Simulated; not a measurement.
**C₂H₄ClFSi: a spread of methods and bases**

Aim: run C₂H₄ClFSi under a spread of inputs, and see what each costs and gives.

Computed with an electronic-structure code, Gaussian basis. Level: the settings change from run to run.

## 1. The relaxed structure

The structure was relaxed beforehand with PBE0-D4 in a triple-zeta def2 set.

SMILES `C=C[SiH](F)Cl`, 9 atoms, charge 0, spin multiplicity 1.

Atoms are counted from 1 here; the program's logs count them from 0.

Bond lengths: C1–C2 1.331 Å, C1–H6 1.087 Å, C1–H7 1.086 Å, C2–Si3 1.837 Å, C2–H8 1.088 Å, Si3–F4 1.592 Å, Si3–Cl5 2.043 Å, Si3–H9 1.477 Å. Angles: C2–C1–H6 121.7°, C2–C1–H7 122.3°, H6–C1–H7 116.0°, C1–C2–Si3 120.4°, C1–C2–H8 119.3°, Si3–C2–H8 120.3°, C2–Si3–F4 110.7°, C2–Si3–Cl5 110.7°, C2–Si3–H9 111.3°, F4–Si3–Cl5 106.6°, F4–Si3–H9 108.4°, Cl5–Si3–H9 109.0°.

## 2. RPBE/6-31G*

Options: coordinates scaled by 1.12, a point charge of 0.50 e beside it, relativity set to none, the search for lower states set to off.

in.yaml

```yaml
crystal:
  periodic: [false, false, false]
  atoms:
    - {symbol: C, position_ang: [0.775541, 0.755462, 1.378421]}
    - {symbol: C, position_ang: [0.721460, 0.445382, -0.078322]}
    - {symbol: Si, position_ang: [-0.753745, -0.776857, -0.829279]}
    - {symbol: F, position_ang: [-0.043932, -2.213216, -1.612492]}
    - {symbol: Cl, position_ang: [-1.963928, 0.311952, -2.437843]}
    - {symbol: H, position_ang: [-0.034648, 0.294636, 2.161608]}
    - {symbol: H, position_ang: [1.625511, 1.482129, 1.856964]}
    - {symbol: H, position_ang: [1.552232, 0.934457, -0.823087]}
    - {symbol: H, position_ang: [-1.779260, -1.285802, 0.364767]}
basis:
  gaussian: {orbitals: "6-31G*", point_charges: [{charge: 0.50, position_ang: [5.467, -0.001, -0.092]}]}
hamiltonian: {xc: {name: RPBE}, pseudopotentials: {relativity: none}}
scf: {lower_state_search: off}
```

Started as:

```
> dft run in.yaml --threads 4 --pin off --events-out ev --progress --plain --max-ram 10444MiB
```

What it wrote:

```text
Functional definition: RPBE
  name "RPBE"
  cite "Hammer, Hansen & Nørskov, Phys. Rev. B 59, 7413 (1999) doi:10.1103/PhysRevB.59.7413"
  cite "Perdew, Burke & Ernzerhof, Phys. Rev. Lett. 77, 3865 (1996) doi:10.1103/PhysRevLett.77.3865"
  parameter kappa = 0.804
  parameter beta = 0.06672455060314922
  exchange = rpbe_x(kappa = kappa, mu = beta*pi^2/3)
  correlation = pbe_c(beta = beta)
these checks for a lower state are left out or cut short: stability, starts, cluster_reference, orbital_swaps, neighbouring_geometries, increment
1063 factors; their error is unknown
mean field evaluation 1: about -25248.5100 eV, gradient 4.6e1 eV
mean field evaluation 2: about -25233.1962 eV, gradient 9.6e1 eV
mean field evaluation 4: about -25253.3185 eV, gradient 6.9e0 eV
mean field evaluation 8: about -25253.4261 eV, gradient 2.2e-1 eV
mean field evaluation 16: about -25253.3375 eV, gradient 3.2e-4 eV
mean field -25253.33746255 eV, -928.0430344219 hartree, gradient 3.3e-6 eV, S^2 0.000000; 0 other end points of the search recorded, 0 dependent functions left out
reference -25253.33749586 eV, -928.0430356461 hartree; 28, 28 occupied and 63, 63 virtual orbitals, 1063 factors
Total energy: -25253.33749586 eV, -928.0430356461 hartree
Checks for a lower state left out: stability, starts, cluster_reference, orbital_swaps, neighbouring_geometries, increment
```

Wall time 0.4 s (4 threads of AMD EPYC 7B13, shared host).

## 3. wB97X-V/def2-TZVP

in.yaml

```yaml
crystal:
  periodic: [false, false, false]
  atoms:
    - {symbol: C, position_ang: [0.692447, 0.674520, 1.230733]}
    - {symbol: C, position_ang: [0.644160, 0.397662, -0.069930]}
    - {symbol: Si, position_ang: [-0.672987, -0.693622, -0.740428]}
    - {symbol: F, position_ang: [-0.039225, -1.976086, -1.439725]}
    - {symbol: Cl, position_ang: [-1.753507, 0.278529, -2.176645]}
    - {symbol: H, position_ang: [-0.030936, 0.263068, 1.930007]}
    - {symbol: H, position_ang: [1.451349, 1.323330, 1.658003]}
    - {symbol: H, position_ang: [1.385921, 0.834337, -0.734899]}
    - {symbol: H, position_ang: [-1.588625, -1.148037, 0.325685]}
basis:
  gaussian: {orbitals: def2-TZVP}
hamiltonian: {xc: {name: wB97X-V}}
```

Same command.

What it wrote, shortened:

```text
Functional definition: wB97X-V
  name "wB97X-V"
  cite "Mardirossian & Head-Gordon, Phys. Chem. Chem. Phys. 16, 9904 (2014) doi:10.1039/C3CP54374A"
  cite "Becke, J. Chem. Phys. 107, 8554 (1997) doi:10.1063/1.475007"
  cite "Vydrov & Van Voorhis, J. Chem. Phys. 133, 244103 (2010) doi:10.1063/1.3521275"
[...]
      + integral(e_c_pw_opposite_spin*poly(b97_u_opposite, cos0, cos1)) + vv10(b, c)
1207 factors; their error is unknown
280 factors; integrals over basis functions are off by at most 3.0e-5 eV
[...]
mean field -25257.15515488 eV, -928.1833320271 hartree, gradient 3.9e-5 eV, S^2 0.000000; 0 other end points of the search recorded, 0 dependent functions left out
reference -25257.15515296 eV, -928.1833319568 hartree; 28, 28 occupied and 163, 163 virtual orbitals, 1207 factors
Total energy: -25257.15515296 eV, -928.1833319568 hartree
```

It took 3.7 s on 4 threads of AMD EPYC 7B13, shared host.

## 4. RPBE/6-31G*

Options: D3(BJ) with three-body dispersion.

Changes to in.yaml since step 3:

```diff
@@ -13,3 +13,4 @@
 basis:
-  gaussian: {orbitals: def2-TZVP}
-hamiltonian: {xc: {name: wB97X-V}}
+  gaussian: {orbitals: "6-31G*"}
+hamiltonian: {xc: {name: RPBE}, dispersion: d3bjatm}
+output: {forces: true}
```

The command is unchanged.

What it wrote, shortened:

```text
Functional definition: RPBE
  name "RPBE"
  cite "Hammer, Hansen & Nørskov, Phys. Rev. B 59, 7413 (1999) doi:10.1103/PhysRevB.59.7413"
  cite "Perdew, Burke & Ernzerhof, Phys. Rev. Lett. 77, 3865 (1996) doi:10.1103/PhysRevLett.77.3865"
[...]
1063 factors; their error is unknown
[...]
mean field -25255.40583358 eV, -928.1190456553 hartree, gradient 7.1e-5 eV, S^2 0.000000; 0 other end points of the search recorded, 0 dependent functions left out
[...]
reference -25255.40586519 eV, -928.1190468166 hartree; 28, 28 occupied and 63, 63 virtual orbitals, 1063 factors
Total energy: -25256.66900826 eV, -928.1654664683 hartree
Atom 0 at     0.692447     0.674520     1.230733 Å, force    -0.018338     0.106344     0.718260 eV/Å
Atom 1 at     0.644160     0.397662    -0.069930 Å, force    -0.076552    -0.122536    -0.832161 eV/Å
Atom 2 at    -0.672987    -0.693622    -0.740428 Å, force    -0.170614     0.574385     0.616166 eV/Å
Atom 3 at    -0.039225    -1.976086    -1.439725 Å, force     0.536528    -1.076678    -0.560422 eV/Å
Atom 4 at    -1.753507     0.278529    -2.176645 Å, force    -0.314692     0.323598    -0.365835 eV/Å
Atom 5 at    -0.030936     0.263068     1.930007 Å, force    -0.235790    -0.131806     0.240561 eV/Å
Atom 6 at     1.451349     1.323330     1.658003 Å, force     0.257950     0.221325     0.187058 eV/Å
Atom 7 at     1.385921     0.834337    -0.734899 Å, force     0.215673     0.124042    -0.237824 eV/Å
Atom 8 at    -1.588625    -1.148037     0.325685 Å, force    -0.194164    -0.018675     0.234198 eV/Å
Dipole moment:     0.227637     0.173780     0.431914 e Å
```

Run time: 0.7 s. Hardware: 4 threads of AMD EPYC 7B13, shared host.

Largest force 1.327 eV/Å, dipole 2.49 D.

## 5. wB97/aug-cc-pVTZ

This run has charge +1, multiplicity 2, atoms shaken by 0.03 Å.

in.yaml

```yaml
crystal:
  periodic: [false, false, false]
  atoms:
    - {symbol: C, position_ang: [0.664015, 0.692830, 1.248026]}
    - {symbol: C, position_ang: [0.658006, 0.339357, -0.059198]}
    - {symbol: Si, position_ang: [-0.662226, -0.685449, -0.781108]}
    - {symbol: F, position_ang: [-0.045334, -1.943932, -1.463145]}
    - {symbol: Cl, position_ang: [-1.748991, 0.326038, -2.179307]}
    - {symbol: H, position_ang: [-0.048124, 0.230394, 1.917022]}
    - {symbol: H, position_ang: [1.477851, 1.224893, 1.693306]}
    - {symbol: H, position_ang: [1.375734, 0.830898, -0.743125]}
    - {symbol: H, position_ang: [-1.617472, -1.160887, 0.229465]}
basis:
  gaussian: {orbitals: aug-cc-pVTZ}
total_charge: 1
magnetization: {spin_polarized: true, initial_magnetization: 1}
hamiltonian: {xc: {name: wB97}}
output: {forces: true}
```

The command is unchanged.

What it wrote, shortened:

```text
Functional definition: wB97
  name "wB97"
  cite "Chai & Head-Gordon, J. Chem. Phys. 128, 084106 (2008) doi:10.1063/1.2834918"
  cite "Becke, J. Chem. Phys. 107, 8554 (1997) doi:10.1063/1.475007"
[...]
  # The coefficients of nought are those of the uniform gas.
[...]
      + integral(e_c_pw_opposite_spin*poly(b97_u_opposite, 1, cos1, cos2, cos3, cos4))
1534 factors; their error is unknown
715 factors; integrals over basis functions are off by at most 3.3e-5 eV
[...]
mean field -25249.79048849 eV, -927.9126855293 hartree, gradient 2.3e-5 eV, S^2 0.755678; 2 other end points of the search recorded, 0 dependent functions left out
[...]
reference -25249.79047441 eV, -927.9126850118 hartree; 28, 27 occupied and 302, 303 virtual orbitals, 1534 factors
Total energy: -25249.79047441 eV, -927.9126850118 hartree
Atom 0 at     0.664015     0.692830     1.248026 Å, force     0.278309    -0.455798     2.537462 eV/Å
Atom 1 at     0.658006     0.339357    -0.059198 Å, force     1.246066     1.366726    -2.879372 eV/Å
Atom 2 at    -0.662226    -0.685449    -0.781108 Å, force    -3.170004    -1.355930    -1.089847 eV/Å
Atom 3 at    -0.045334    -1.943932    -1.463145 Å, force     0.955979    -0.740418    -0.448664 eV/Å
Atom 4 at    -1.748991     0.326038    -2.179307 Å, force     0.780557     0.196143     0.607521 eV/Å
Atom 5 at    -0.048124     0.230394     1.917022 Å, force    -0.538622     0.422917     0.288856 eV/Å
Atom 6 at     1.477851     1.224893     1.693306 Å, force     0.499882     0.462494     0.266481 eV/Å
Atom 7 at     1.375734     0.830898    -0.743125 Å, force    -0.272192    -0.163349     0.343270 eV/Å
Atom 8 at    -1.617472    -1.160887     0.229465 Å, force     0.220025     0.267216     0.374292 eV/Å
Dipole moment:     0.945085     0.774517     1.437015 e Å
```

Run time: 37 s. Hardware: 4 threads of AMD EPYC 7B13, shared host; peak memory 2.1 GiB.

Largest force 3.616 eV/Å, ⟨S²⟩ 0.756.

## 6. SPW92/cc-pVDZ

This run has atoms shaken by 0.15 Å.

in.yaml

```yaml
crystal:
  periodic: [false, false, false]
  atoms:
    - {symbol: C, position_ang: [0.563175, 0.581912, 1.231584]}
    - {symbol: C, position_ang: [0.517723, 0.535621, -0.128972]}
    - {symbol: Si, position_ang: [-0.652428, -0.920921, -0.585448]}
    - {symbol: F, position_ang: [-0.236684, -2.122340, -1.361164]}
    - {symbol: Cl, position_ang: [-1.535840, 0.270351, -2.343654]}
    - {symbol: H, position_ang: [0.179476, 0.153229, 2.338846]}
    - {symbol: H, position_ang: [1.704499, 1.328958, 1.980683]}
    - {symbol: H, position_ang: [1.446177, 0.758790, -0.720251]}
    - {symbol: H, position_ang: [-1.725685, -0.919579, 0.311721]}
basis:
  gaussian: {orbitals: cc-pVDZ}
hamiltonian: {xc: {name: SPW92}}
output: {forces: true}
```

Launched as before.

What it wrote, shortened:

```text
Functional definition: SPW92
  name "SPW92"
  cite "Dirac, Proc. Camb. Phil. Soc. 26, 376 (1930) doi:10.1017/S0305004100016108"
  cite "Slater, Phys. Rev. 81, 385 (1951) doi:10.1103/PhysRev.81.385"
  cite "Perdew & Wang, Phys. Rev. B 45, 13244 (1992) doi:10.1103/PhysRevB.45.13244"
[...]
1230 factors; their error is unknown
[...]
mean field -25145.03664561 eV, -924.0630528081 hartree, gradient 3.7e-5 eV, S^2 0.000000; 0 other end points of the search recorded, 0 dependent functions left out
[...]
reference -25145.03667842 eV, -924.0630540140 hartree; 28, 28 occupied and 70, 70 virtual orbitals, 1230 factors
Total energy: -25145.03667842 eV, -924.0630540140 hartree
Atom 0 at     0.563175     0.581912     1.231584 Å, force     3.597741     1.620882     4.341373 eV/Å
Atom 1 at     0.517723     0.535621    -0.128972 Å, force     0.218042    -3.053826     2.019318 eV/Å
Atom 2 at    -0.652428    -0.920921    -0.585448 Å, force    -1.157567     9.440897    -0.660654 eV/Å
Atom 3 at    -0.236684    -2.122340    -1.361164 Å, force     2.245528    -5.916598    -2.743185 eV/Å
Atom 4 at    -1.535840     0.270351    -2.343654 Å, force     0.326019    -1.020786     1.261375 eV/Å
Atom 5 at     0.179476     0.153229     2.338846 Å, force    -0.241125     0.657240    -3.584718 eV/Å
Atom 6 at     1.704499     1.328958     1.980683 Å, force    -2.751004    -1.501684    -2.378670 eV/Å
Atom 7 at     1.446177     0.758790    -0.720251 Å, force    -0.780335     0.493350     0.135824 eV/Å
Atom 8 at    -1.725685    -0.919579     0.311721 Å, force    -1.457300    -0.719475     1.609337 eV/Å
Dipole moment:     0.355961    -0.307830     0.775606 e Å
```

It took 0.5 s on 4 threads of AMD EPYC 7B13, shared host.

Largest force 9.535 eV/Å, dipole 4.36 D.

## 7. B97M-V/def2-mTZVPP

in.yaml

```yaml
crystal:
  periodic: [false, false, false]
  atoms:
    - {symbol: C, position_ang: [0.692447, 0.674520, 1.230733]}
    - {symbol: C, position_ang: [0.644160, 0.397662, -0.069930]}
    - {symbol: Si, position_ang: [-0.672987, -0.693622, -0.740428]}
    - {symbol: F, position_ang: [-0.039225, -1.976086, -1.439725]}
    - {symbol: Cl, position_ang: [-1.753507, 0.278529, -2.176645]}
    - {symbol: H, position_ang: [-0.030936, 0.263068, 1.930007]}
    - {symbol: H, position_ang: [1.451349, 1.323330, 1.658003]}
    - {symbol: H, position_ang: [1.385921, 0.834337, -0.734899]}
    - {symbol: H, position_ang: [-1.588625, -1.148037, 0.325685]}
basis:
  gaussian: {orbitals: def2-mTZVPP}
hamiltonian: {xc: {name: B97M-V}}
```

Same command.

What it wrote, shortened:

```text
Functional definition: B97M-V
  name "B97M-V"
  cite "Mardirossian & Head-Gordon, J. Chem. Phys. 142, 074111 (2015) doi:10.1063/1.4907719"
  cite "Becke, J. Chem. Phys. 107, 8554 (1997) doi:10.1063/1.475007"
  cite "Vydrov & Van Voorhis, J. Chem. Phys. 133, 244103 (2010) doi:10.1063/1.3521275"
  # Of w^i u^j: cxij and so on, Table III.
[...]
  gx(w, u) = cx00 + cx01*u + cx02*u^2 + (cx10 + cx11*u)*w
  gss(w, u) = css00 + css02*u^2 + css10*w + (css32*w^3 + css42*w^4)*u^2
  gos(w, u) = cos00 + cos01*u + cos03*u^3 + cos10*w + cos32*w^3*u^2
[...]
      + integral(e_c_pw_mod_opposite_spin*gos(b97_w_opposite, b97_u_opposite)) + vv10(b, c)
1258 factors; their error is unknown
[...]
mean field -25255.18909205 eV, -928.1110805509 hartree, gradient 4.0e-5 eV, S^2 0.000000; 0 other end points of the search recorded, 0 dependent functions left out
reference -25255.18914571 eV, -928.1110825229 hartree; 28, 28 occupied and 108, 108 virtual orbitals, 1258 factors
Total energy: -25255.18914571 eV, -928.1110825229 hartree
```

Wall time 3.1 s (4 threads of AMD EPYC 7B13, shared host).

## 8. r2SCAN0/def2-TZVPD

This run has D3(BJ) with three-body dispersion.

Changes to in.yaml since step 7:

```diff
@@ -13,3 +13,3 @@
 basis:
-  gaussian: {orbitals: def2-mTZVPP}
-hamiltonian: {xc: {name: B97M-V}}
+  gaussian: {orbitals: def2-TZVPD}
+hamiltonian: {xc: {name: r2SCAN0}, dispersion: d3bjatm}
```

Same command.

What it wrote, shortened:

```text
Functional definition: r2SCAN0
  name "r2SCAN0"
  cite "Bursch, Neugebauer, Ehlert & Grimme, J. Chem. Phys. 156, 134105 (2022) doi:10.1063/5.0086040"
  cite "Furness, Kaplan, Ning, Perdew & Sun, J. Phys. Chem. Lett. 11, 8208 (2020) doi:10.1021/acs.jpclett.0c02405"
  cite "Furness, Kaplan, Ning, Perdew & Sun, J. Phys. Chem. Lett. 11, 9248 (2020) doi:10.1021/acs.jpclett.0c03077"
  parent r2scan
[...]
1353 factors; their error is unknown
[...]
mean field -25257.12814098 eV, -928.1823392845 hartree, gradient 4.7e-5 eV, S^2 0.000000; 0 other end points of the search recorded, 0 dependent functions left out
reference -25257.12815864 eV, -928.1823399335 hartree; 28, 28 occupied and 211, 211 virtual orbitals, 1353 factors
Total energy: -25257.19741994 eV, -928.1848852395 hartree
```

Run time: 3.7 s. Hardware: 4 threads of AMD EPYC 7B13, shared host; peak memory 0.54 GiB.

## 9. B97/pcseg-2

Set apart from the defaults: multiplicity 3.

Changes to in.yaml since step 8:

```diff
@@ -13,3 +13,5 @@
 basis:
-  gaussian: {orbitals: def2-TZVPD}
-hamiltonian: {xc: {name: r2SCAN0}, dispersion: d3bjatm}
+  gaussian: {orbitals: pcseg-2}
+magnetization: {spin_polarized: true, initial_magnetization: 2}
+hamiltonian: {xc: {name: B97}}
+output: {forces: true}
```

Launched as before.

What it wrote, shortened:

```text
Functional definition: B97
  name "B97"
  cite "Becke, J. Chem. Phys. 107, 8554 (1997) doi:10.1063/1.475007"
[...]
      + integral(e_c_pw_opposite_spin*poly(b97_u_opposite, cos0, cos1, cos2))
1239 factors; their error is unknown
[...]
mean field -25253.35102034 eV, -928.0435326614 hartree, gradient 3.0e-5 eV, S^2 2.006445; 2 other end points of the search recorded, 0 dependent functions left out
[...]
reference -25253.35105426 eV, -928.0435339079 hartree; 29, 27 occupied and 185, 187 virtual orbitals, 1239 factors
Total energy: -25253.35105426 eV, -928.0435339079 hartree
Atom 0 at     0.692447     0.674520     1.230733 Å, force     0.673369     2.308822     9.531998 eV/Å
Atom 1 at     0.644160     0.397662    -0.069930 Å, force    -0.797495    -2.297129    -9.099954 eV/Å
Atom 2 at    -0.672987    -0.693622    -0.740428 Å, force     0.392198     0.170163     0.010917 eV/Å
Atom 3 at    -0.039225    -1.976086    -1.439725 Å, force     0.007638    -0.292041    -0.193385 eV/Å
Atom 4 at    -1.753507     0.278529    -2.176645 Å, force    -0.226640     0.118421    -0.280041 eV/Å
Atom 5 at    -0.030936     0.263068     1.930007 Å, force     0.120211     0.110534     0.053546 eV/Å
Atom 6 at     1.451349     1.323330     1.658003 Å, force    -0.099635    -0.083242     0.093305 eV/Å
Atom 7 at     1.385921     0.834337    -0.734899 Å, force    -0.105614    -0.061635    -0.106219 eV/Å
Atom 8 at    -1.588625    -1.148037     0.325685 Å, force     0.035967     0.026108    -0.010168 eV/Å
Dipole moment:     0.188921     0.228375     0.372339 e Å
```

Run time: 9.5 s. Hardware: 4 threads of AMD EPYC 7B13, shared host; peak memory 0.81 GiB.

Largest force 9.831 eV/Å, dipole 2.29 D, ⟨S²⟩ 2.006.

## 10. rPW86-PBE/aug-pcseg-2

Options: atoms shaken by 0.08 Å, high accuracy.

in.yaml

```yaml
crystal:
  periodic: [false, false, false]
  atoms:
    - {symbol: C, position_ang: [0.783134, 0.412942, 1.291378]}
    - {symbol: C, position_ang: [0.544008, 0.307565, 0.011256]}
    - {symbol: Si, position_ang: [-0.827294, -0.764600, -0.782866]}
    - {symbol: F, position_ang: [-0.132652, -1.952729, -1.635254]}
    - {symbol: Cl, position_ang: [-1.793895, 0.225747, -2.116071]}
    - {symbol: H, position_ang: [0.005834, 0.306237, 2.041660]}
    - {symbol: H, position_ang: [1.471619, 1.339506, 1.587994]}
    - {symbol: H, position_ang: [1.483679, 0.763786, -0.800994]}
    - {symbol: H, position_ang: [-1.647074, -1.018576, 0.336751]}
basis:
  gaussian: {orbitals: aug-pcseg-2}
hamiltonian: {xc: {name: rPW86-PBE}}
accuracy: high
```

The command is unchanged.

What it wrote:

```text
Functional definition: rPW86-PBE
  name "rPW86-PBE"
  cite "Murray, Lee & Langreth, J. Chem. Theory Comput. 5, 2754 (2009) doi:10.1021/ct900365q"
  cite "Perdew, Burke & Ernzerhof, Phys. Rev. Lett. 77, 3865 (1996) doi:10.1103/PhysRevLett.77.3865"
  parent pbe
  exchange = rpw86_x
  correlation = pbe_c
5085 factors; integrals over basis functions are off by at most 3.7e-9 eV
mean field evaluation 1: about -25275.0227 eV, gradient 7.6e1 eV
mean field evaluation 2: about -25233.6364 eV, gradient 1.4e2 eV
mean field evaluation 4: about -25288.2531 eV, gradient 9.4e0 eV
mean field evaluation 8: about -25288.4620 eV, gradient 2.1e-1 eV
mean field evaluation 16: about -25288.4621 eV, gradient 6.4e-5 eV
mean field -25288.46206179 eV, -929.3338396354 hartree, gradient 6.8e-8 eV, S^2 0.000000; 0 other end points of the search recorded, 0 dependent functions left out
reference -25288.46208325 eV, -929.3338404241 hartree; 28, 28 occupied and 302, 302 virtual orbitals, 5085 factors
Total energy: -25288.46208325 eV, -929.3338404241 hartree
```

Wall time 27 s (4 threads of AMD EPYC 7B13, shared host); peak memory 3.5 GiB.

## 11. The runs in one table

| level | charge | multiplicity | geometry | functions | energy (eV) | time |
| --- | --- | --- | --- | --- | --- | --- |
| RPBE/6-31G* | 0 | 1 | scaled, point charge | 91 | -25253.337 | 0.4 s |
| wB97X-V/def2-TZVP | 0 | 1 | relaxed | 191 | -25257.155 | 3.7 s |
| RPBE/6-31G* | 0 | 1 | relaxed | 91 | -25256.669 | 0.7 s |
| wB97/aug-cc-pVTZ | 1 | 2 | shaken | 330 | -25249.790 | 37 s |
| SPW92/cc-pVDZ | 0 | 1 | shaken | 98 | -25145.037 | 0.5 s |
| B97M-V/def2-mTZVPP | 0 | 1 | relaxed | 136 | -25255.189 | 3.1 s |
| r2SCAN0/def2-TZVPD | 0 | 1 | relaxed | 239 | -25257.197 | 3.7 s |
| B97/pcseg-2 | 0 | 3 | relaxed | 214 | -25253.351 | 9.5 s |
| rPW86-PBE/aug-pcseg-2 | 0 | 1 | shaken | 330 | -25288.462 | 27 s |

## 12. Results

| quantity | value |
| --- | --- |
| runs | 9 |
| quickest | RPBE/6-31G*, 0.4 s |
| slowest | wB97/aug-cc-pVTZ, 37 s |
| spread of total energies, same state and geometry | 2.0 eV |

In words: Run time spans a factor of 91, from RPBE/6-31G* to wB97/aug-cc-pVTZ. The jobs differ in tasks and options as well as level. At the PBE0-D4/def2-TZVP geometry and in the same state, runs without warnings or point charges leave forces up to 1.33 eV/Å (RPBE/6-31G*), against 9.5 eV/Å where the atoms were moved.
